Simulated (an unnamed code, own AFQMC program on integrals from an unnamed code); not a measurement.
# GeH₄+ (doublet): quantum Monte Carlo beside coupled cluster at scale of all distances = 2.017, 6-31G, part 2 of 3

unnamed code, Gaussian basis, and an in-house AFQMC program on its integrals; all values are calculated; 6-31G, frozen cores. Earlier steps stand in the parts before.

### Step 14. CCSDTQ on UHF

in.yaml reads:

```yaml
crystal:
  periodic: [false, false, false]
  atoms:
    - {symbol: Ge, position_ang: [0.000000, 0.000000, 0.000000]}
    - {symbol: H, position_ang: [1.132149, 2.085427, 2.082736]}
    - {symbol: H, position_ang: [-1.149413, -2.076884, 2.081816]}
    - {symbol: H, position_ang: [-1.127954, 2.079159, -2.091262]}
    - {symbol: H, position_ang: [1.145219, -2.087702, -2.073290]}
basis:
  gaussian: {orbitals: 6-31G}
total_charge: 1
magnetization: {spin_polarized: true, initial_magnetization: 1}
correlation: {method: ccsdtq, electrons: outside_noble_gas}
```

Launch:

```
$ dft run in.yaml --threads 1 --pin off --events-out ev --progress --plain --max-ram 16896MiB --backend cuda --devices 0, --max-vram 18GiB
```

The log of the run (excerpt; [...] marks lines left out):

```text
Functional definition: HF
  name "HF"
  cite "Fock, Z. Phys. 61, 126 (1930) doi:10.1007/BF01340294"
  parent pbe
[...]
608 factors; integrals over basis functions are off by at most 4.4e-8 eV
[...]
mean field -56510.40269183 eV, -2076.7189947981 hartree, gradient 6.7e-6 eV, S^2 2.662663; 20 other end points of the search recorded, 0 dependent functions left out
[...]
reference -56510.40269183 eV, -2076.7189947981 hartree; 4, 3 occupied and 19, 20 virtual orbitals, 608 factors
second order -0.54175048 eV of doubles, -0.00000000 eV of singles
cycle   1  -0.72584619 eV  change   -1.8e-1 eV  update   4.6e-2
[...]
cycle 131  -1.03581562 eV  change   -7.1e-7 eV  update   5.0e-7
Total energy: -56511.43850745 eV, -2076.7570603199 hartree
```

It took 2.7 min on 1 × NVIDIA H100 80GB HBM3 with 1 thread of AMD EPYC 7R13 (Zen 3), shared host; peak host memory 1.5 GiB.

From the report: ⟨S²⟩ of the determinant 2.663 (pure doublet: 0.75); correlation -1.0358 eV; T1 0.069; largest double amplitude 0.38. The determinant is far from a pure spin state, so its energy mixes those of several spin states (harmless only where they are near-degenerate, as at dissociation).

### Step 15. Phaseless AFQMC, CISD trial on UHF

It reads the integrals that the CCSD(T) run on this determinant wrote.

Launch:

```
$ afqmc ham --method phaseless --trial cisd --walkers 4000 --populations 20 --least-time 60 --time-step 0.005 --steps-per-block 50 --equilibration-blocks 40 --max-blocks 4000 --target-error 0.00032 --factor-cut 1e-05 --start spin_pure --seed 4682 --release-times 0.24,0.51,0.99,1.62,2.4 --release-step 0.03 --release-every 3 --taylor-order 6
```

The log of the run:

```text
orbitals 23  electrons 4 3  factors 142 of 390
reference energy -2076.71898807 Eh
CCSD correlation -0.03567811 Eh in 32 cycles, weight of the determinant in the CISD state 0.7475
energy of the start -2076.746424 Eh
 block  time / (1/Eh)  mean weight  energy / Eh
     1     0.250  0.9999  -2076.748640
     2     0.500  1.0000  -2076.750169
     3     0.750  1.0000  -2076.751333
     4     1.000  1.0001  -2076.752342
     5     1.250  1.0000  -2076.753088
     6     1.500  1.0001  -2076.753597
     7     1.750  0.9999  -2076.754137
     8     2.000  1.0000  -2076.754409
     9     2.250  1.0000  -2076.754702
    10     2.500  1.0000  -2076.754929
    11     2.750  1.0000  -2076.755057
    13     3.250  1.0000  -2076.755311
    15     3.750  1.0000  -2076.755893
    17     4.250  1.0000  -2076.755888
    19     4.750  0.9999  -2076.755974
    21     5.250  1.0000  -2076.755993
    23     5.750  1.0000  -2076.756089
    25     6.250  1.0001  -2076.756052
    27     6.750  1.0000  -2076.756201
    29     7.250  0.9999  -2076.756369
    31     7.750  0.9999  -2076.756441
    33     8.250  1.0000  -2076.756206
    35     8.750  0.9999  -2076.756368
    37     9.250  0.9999  -2076.756344
    39     9.750  0.9999  -2076.756215
    41    10.250  0.9999  -2076.756226
    43    10.750  0.9999  -2076.756224
    45    11.250  1.0000  -2076.756069
    47    11.750  1.0000  -2076.756107
    49    12.250  1.0001  -2076.755981
    51    12.750  0.9998  -2076.756117
    53    13.250  1.0000  -2076.756051
    55    13.750  0.9999  -2076.755906
    57    14.250  0.9999  -2076.756094
    59    14.750  1.0001  -2076.756090
    61    15.250  1.0001  -2076.756094
    63    15.750  1.0001  -2076.756088
    65    16.250  0.9999  -2076.756055
    67    16.750  1.0003  -2076.755774
    69    17.250  0.9999  -2076.755964
    71    17.750  1.0000  -2076.755939
    73    18.250  0.9995  -2076.755825
    75    18.750  0.9999  -2076.755810
    77    19.250  1.0002  -2076.756171
    79    19.750  0.9998  -2076.755918
    81    20.250  1.0000  -2076.755870
    83    20.750  1.0000  -2076.756115
    85    21.250  0.9999  -2076.755910
    87    21.750  0.9999  -2076.755418
    89    22.250  1.0001  -2076.755840
error from the spread of 20 populations
released: time / (1/Eh)  energy / Eh  error  mean overlap
  0.24  -2076.756004  0.000097  1.0002
  0.51  -2076.756174  0.000093  0.9999
  0.99  -2076.756222  0.000065  1.0026
  1.62  -2076.756381  0.000067  1.0023
  2.40  -2076.756505  0.000082  0.9989
energy -2076.756003 +/- 0.000097 Eh
```

Hardware: 1 × NVIDIA H100 80GB HBM3 with 2 threads of AMD EPYC 7R13 (Zen 3), shared host.

Energy -56511.4097 ± 0.0026 eV. Caveats: constraint bias not in the error.

### Step 16. Phaseless AFQMC, single-determinant trial on UHF

It reads the integrals that the CCSD(T) run on this determinant wrote.

Launch:

```
$ afqmc ham --method phaseless --trial hf --walkers 4000 --populations 20 --least-time 40 --time-step 0.005 --steps-per-block 20 --equilibration-blocks 160 --max-blocks 4000 --target-error 0.0016 --factor-cut 1e-05 --start spin_pure --seed 7967 --taylor-order 6
```

The log of the run:

```text
orbitals 23  electrons 4 3  factors 142 of 390
reference energy -2076.71898807 Eh
CCSD correlation -0.03567811 Eh in 32 cycles, weight of the determinant in the CISD state 0.7475
energy of the start -2076.723304 Eh
 block  time / (1/Eh)  mean weight  energy / Eh
     1     0.100  1.0002  -2076.727150
     2     0.200  1.0001  -2076.730306
     3     0.300  1.0001  -2076.732794
     4     0.400  1.0001  -2076.735120
     5     0.500  1.0000  -2076.737175
     6     0.600  1.0000  -2076.739198
     7     0.700  1.0000  -2076.740807
     8     0.800  1.0001  -2076.742198
     9     0.900  1.0000  -2076.743730
    10     1.000  1.0000  -2076.744455
    13     1.300  1.0001  -2076.746979
    19     1.900  1.0000  -2076.750775
    25     2.500  1.0001  -2076.753455
    31     3.100  1.0001  -2076.754659
    37     3.700  1.0001  -2076.756677
    43     4.300  0.9997  -2076.756130
    49     4.900  1.0001  -2076.753854
    55     5.500  0.9999  -2076.756429
    61     6.100  1.0001  -2076.756209
    67     6.700  0.9999  -2076.754502
    73     7.300  0.9999  -2076.755979
    79     7.900  1.0000  -2076.754573
    85     8.500  1.0000  -2076.753821
    91     9.100  0.9999  -2076.754260
    97     9.700  1.0001  -2076.754794
   103    10.300  0.9999  -2076.754595
   109    10.900  1.0001  -2076.755920
   115    11.500  1.0000  -2076.756512
   121    12.100  1.0002  -2076.756140
   127    12.700  1.0000  -2076.754371
   133    13.300  1.0000  -2076.754054
   139    13.900  0.9998  -2076.754081
   145    14.500  1.0000  -2076.755921
   151    15.100  1.0001  -2076.756603
   157    15.700  0.9996  -2076.757245
   163    16.300  1.0000  -2076.755333
   169    16.900  0.9999  -2076.754998
   175    17.500  0.9996  -2076.754665
   181    18.100  0.9999  -2076.754168
   187    18.700  0.9999  -2076.755299
   193    19.300  1.0001  -2076.754550
   199    19.900  1.0001  -2076.753450
   205    20.500  1.0001  -2076.754145
   211    21.100  0.9999  -2076.755065
   217    21.700  0.9999  -2076.753299
   223    22.300  1.0001  -2076.754073
   229    22.900  0.9999  -2076.753003
   235    23.500  0.9996  -2076.753567
error from the spread of 20 populations
energy -2076.754354 +/- 0.000439 Eh
```

Energy -56511.3649 ± 0.0119 eV. Caveats: constraint bias not in the error.

### Step 17. CCSD(T) on ROHF

Changes to in.yaml since step 14:

```diff
@@ -11,3 +11,3 @@
 total_charge: 1
-magnetization: {spin_polarized: true, initial_magnetization: 1}
-correlation: {method: ccsdtq, electrons: outside_noble_gas}
+magnetization: {spin_polarized: false, initial_magnetization: 1}
+correlation: {method: ccsd_t, electrons: outside_noble_gas, hamiltonian_folder: ham}
```

Launch:

```
$ dft run in.yaml --threads 1 --pin off --events-out ev --progress --plain --max-ram 16896MiB --backend cuda --devices 0, --max-vram 18GiB
```

The log of the run (excerpt; [...] marks lines left out):

```text
Functional definition: HF
  name "HF"
  cite "Fock, Z. Phys. 61, 126 (1930) doi:10.1007/BF01340294"
  parent pbe
[...]
390 factors; integrals over basis functions are off by at most 5.3e-4 eV
[...]
mean field -56503.20914523 eV, -2076.4546368363 hartree, gradient 1.7e-6 eV, S^2 0.750000; 19 other end points of the search recorded, 0 dependent functions left out
[...]
second order -5.66209492 eV of doubles, -1.36767661 eV of singles
cycle   1  -6.44013490 eV  change    -2.6e0 eV  update   3.7e-1
[...]
cycle  46  -10.88229999 eV  change    8.4e-6 eV  update   1.9e-6
perturbative correction -1.09677037 eV, -0.0403055678 hartree
WARN: the results are in doubt because among natural orbitals full CI differs from the method by +0.894 eV
Total energy: -56512.42961548 eV, -2076.7934828683 hartree
In doubt: among natural orbitals full CI differs from the method by +0.894 eV
```

It took 39 s on 1 × NVIDIA H100 80GB HBM3 with 1 thread of AMD EPYC 7R13 (Zen 3), shared host; peak host memory 1.5 GiB.

From the report: correlation -11.9791 eV; T1 0.430; largest double amplitude 0.87. Mind the lines of doubt at the end of the log.

This run also writes the integrals to the folder ham.

### Step 18. Full CI

in.yaml reads:

```yaml
hamiltonian:
  integrals:
    folder: ../ham
correlation: {method: fci}
```

The command is unchanged.

The log of the run:

```text
Functional definition: HF
  name "HF"
  cite "Fock, Z. Phys. 61, 126 (1930) doi:10.1007/BF01340294"
  parent pbe
  exchange = exact_x
  correlation = 0
reference -56500.45054512 eV, -2076.3532601522 hartree; 4, 3 occupied and 19, 20 virtual orbitals, 390 factors
state -56511.46607099 eV, -2076.7580732616 hartree
Total energy: -56511.46607099 eV, -2076.7580732616 hartree
```

Wall time 26 s (1 × NVIDIA H100 80GB HBM3 with 1 thread of AMD EPYC 7R13 (Zen 3), shared host); peak host memory 1.5 GiB.

From the report: 15,682,205 determinants.

### Step 19. CCSDT(Q) on ROHF

in.yaml reads:

```yaml
crystal:
  periodic: [false, false, false]
  atoms:
    - {symbol: Ge, position_ang: [0.000000, 0.000000, 0.000000]}
    - {symbol: H, position_ang: [1.132149, 2.085427, 2.082736]}
    - {symbol: H, position_ang: [-1.149413, -2.076884, 2.081816]}
    - {symbol: H, position_ang: [-1.127954, 2.079159, -2.091262]}
    - {symbol: H, position_ang: [1.145219, -2.087702, -2.073290]}
basis:
  gaussian: {orbitals: 6-31G}
total_charge: 1
magnetization: {spin_polarized: false, initial_magnetization: 1}
correlation: {method: ccsdt_q, electrons: outside_noble_gas}
```

The command is unchanged.

The log of the run:

```text
Functional definition: HF
  name "HF"
  cite "Fock, Z. Phys. 61, 126 (1930) doi:10.1007/BF01340294"
  parent pbe
  exchange = exact_x
  correlation = 0
608 factors; integrals over basis functions are off by at most 4.4e-8 eV
mean field evaluation 1: about -56501.1348 eV, gradient 4.0e0 eV
mean field evaluation 2: about -56501.1389 eV, gradient 4.0e0 eV
mean field evaluation 4: about -56501.3630 eV, gradient 9.0e-1 eV
mean field evaluation 8: about -56501.3802 eV, gradient 7.3e-2 eV
mean field evaluation 16: about -56501.3803 eV, gradient 4.1e-4 eV
mean field evaluation 32: about -56501.3763 eV, gradient 4.1e-1 eV
mean field evaluation 64: about -56501.1348 eV, gradient 4.0e0 eV
mean field evaluation 96: about -56500.1547 eV, gradient 1.2e-6 eV
mean field evaluation 128: about -56501.5330 eV, gradient 1.3e0 eV
mean field evaluation 160: about -56503.2091 eV, gradient 1.3e-2 eV
mean field evaluation 192: about -56501.3646 eV, gradient 6.9e-1 eV
mean field evaluation 224: about -56502.9573 eV, gradient 3.2e0 eV
mean field evaluation 256: about -56501.3722 eV, gradient 5.3e-1 eV
mean field evaluation 288: about -56499.0686 eV, gradient 4.5e0 eV
mean field evaluation 320: about -56496.0034 eV, gradient 1.0e1 eV
mean field evaluation 352: about -56501.0859 eV, gradient 4.2e0 eV
mean field evaluation 384: about -56500.4368 eV, gradient 5.2e-1 eV
mean field evaluation 416: about -56500.0714 eV, gradient 1.3e0 eV
mean field evaluation 448: about -56500.1547 eV, gradient 8.6e-3 eV
mean field evaluation 480: about -56497.7799 eV, gradient 4.4e0 eV
mean field evaluation 512: about -56498.3877 eV, gradient 1.1e-1 eV
mean field evaluation 544: about -56498.8512 eV, gradient 2.2e-3 eV
mean field evaluation 576: about -56500.9271 eV, gradient 4.9e0 eV
mean field evaluation 608: about -56501.3197 eV, gradient 2.6e-3 eV
mean field evaluation 640: about -56500.4506 eV, gradient 6.8e-2 eV
mean field evaluation 672: about -56500.1547 eV, gradient 5.3e-4 eV
mean field evaluation 704: about -56497.7292 eV, gradient 8.0e0 eV
mean field evaluation 736: about -56497.6880 eV, gradient 6.2e0 eV
mean field evaluation 768: about -56498.8756 eV, gradient 4.1e-4 eV
mean field evaluation 800: about -56499.4011 eV, gradient 7.6e0 eV
mean field evaluation 832: about -56500.5829 eV, gradient 5.3e0 eV
mean field evaluation 864: about -56500.1547 eV, gradient 5.6e-4 eV
mean field evaluation 896: about -56498.8109 eV, gradient 6.4e0 eV
mean field evaluation 928: about -56499.2618 eV, gradient 4.1e0 eV
mean field evaluation 960: about -56496.4368 eV, gradient 1.2e1 eV
mean field evaluation 992: about -56500.4507 eV, gradient 2.7e-2 eV
mean field evaluation 1024: about -56500.7765 eV, gradient 4.6e0 eV
mean field evaluation 1056: about -56500.4507 eV, gradient 5.0e-4 eV
mean field evaluation 1088: about -56498.8508 eV, gradient 1.2e-1 eV
mean field evaluation 1120: about -56498.8756 eV, gradient 6.6e-4 eV
mean field evaluation 1152: about -56498.0583 eV, gradient 4.9e0 eV
mean field evaluation 1184: about -56501.4957 eV, gradient 1.7e-4 eV
mean field evaluation 1216: about -56500.4476 eV, gradient 4.8e-1 eV
mean field evaluation 1248: about -56500.4507 eV, gradient 2.5e-4 eV
mean field evaluation 1280: about -56498.4993 eV, gradient 1.9e0 eV
mean field evaluation 1312: about -56498.8756 eV, gradient 1.6e-2 eV
mean field evaluation 1344: about -56497.5466 eV, gradient 1.0e0 eV
mean field evaluation 1376: about -56498.3866 eV, gradient 1.7e-1 eV
mean field evaluation 1408: about -56501.0534 eV, gradient 4.7e-4 eV
mean field -56503.20911687 eV, -2076.4546357943 hartree, gradient 8.5e-6 eV, S^2 0.750000; 18 other end points of the search recorded, 0 dependent functions left out
[... 10 lines left out ...]
determinant -56503.20911687 eV, -2076.4546357943 hartree, with singles and doubles -56509.54116114 eV, -2076.6873341293 hartree
determinant -56502.77147751 eV, -2076.4385528446 hartree, with singles and doubles -56509.12296781 eV, -2076.6719658078 hartree
determinant -56502.68287321 eV, -2076.4352966965 hartree, with singles and doubles -56509.03246258 eV, -2076.6686398018 hartree
determinant -56501.49572940 eV, -2076.3916699662 hartree, with singles and doubles -56509.06137323 eV, -2076.6697022487 hartree
determinant -56501.38850482 eV, -2076.3877295355 hartree, with singles and doubles -56509.16703515 eV, -2076.6735852527 hartree
determinant -56501.38031912 eV, -2076.3874287165 hartree, with singles and doubles -56508.65659125 eV, -2076.6548267852 hartree
determinant -56501.31968819 eV, -2076.3852005710 hartree, with singles and doubles -56510.19766215 eV, -2076.7114600964 hartree
determinant -56501.05339972 eV, -2076.3754146504 hartree, with singles and doubles -56508.28323993 eV, -2076.6411063774 hartree
determinant -56500.45073104 eV, -2076.3532669847 hartree, with singles and doubles -56511.09707324 eV, -2076.7445128443 hartree
determinant -56500.15465986 eV, -2076.3423865696 hartree, with singles and doubles -56509.01103357 eV, -2076.6678523003 hartree
determinant -56503.20911687 eV, -2076.4546357943 hartree, with singles and doubles -56509.90140390 eV, -2076.7005728066 hartree
determinant -56501.49572940 eV, -2076.3916699662 hartree, with singles and doubles -56511.22445382 eV, -2076.7491939942 hartree
determinant -56501.38031912 eV, -2076.3874287165 hartree, with singles and doubles -56508.59180297 eV, -2076.6524458600 hartree
determinant -56500.45073104 eV, -2076.3532669847 hartree, with singles and doubles -56511.33298119 eV, -2076.7531823015 hartree
determinant -56501.31968819 eV, -2076.3852005710 hartree, with singles and doubles -56510.19766167 eV, -2076.7114600785 hartree
determinant -56501.31968819 eV, -2076.3852005710 hartree, with no singles and doubles
unrestricted determinant -56510.40269183 eV, -2076.7189947981 hartree, S^2 2.6627
14 core orbitals not correlated: weight in the atoms' cores, before any rotation towards them, 1.000 or more for the frozen orbitals, at most 0.000 for the correlated occupied ones
[... 1 line left out ...]
second order -5.66218344 eV of doubles, -1.36767650 eV of singles
[... 299 lines left out ...]
the amplitudes didn't converge, or were refused; trying again from the screening CCSD amplitudes
[... 299 lines left out ...]
Error: not converged in 300 cycles: update norm 5.422e-3, energy change 1.587e-2 eV, smallest ratio of the change in the update to the step in singles and doubles: 2.9e-3
```

Run time: 62 s. Hardware: 1 × NVIDIA H100 80GB HBM3 with 1 thread of AMD EPYC 7R13 (Zen 3), shared host; peak host memory 1.5 GiB.

The run did not converge; it gives no energy for the table.

(Part 2 of 3 ends here.)
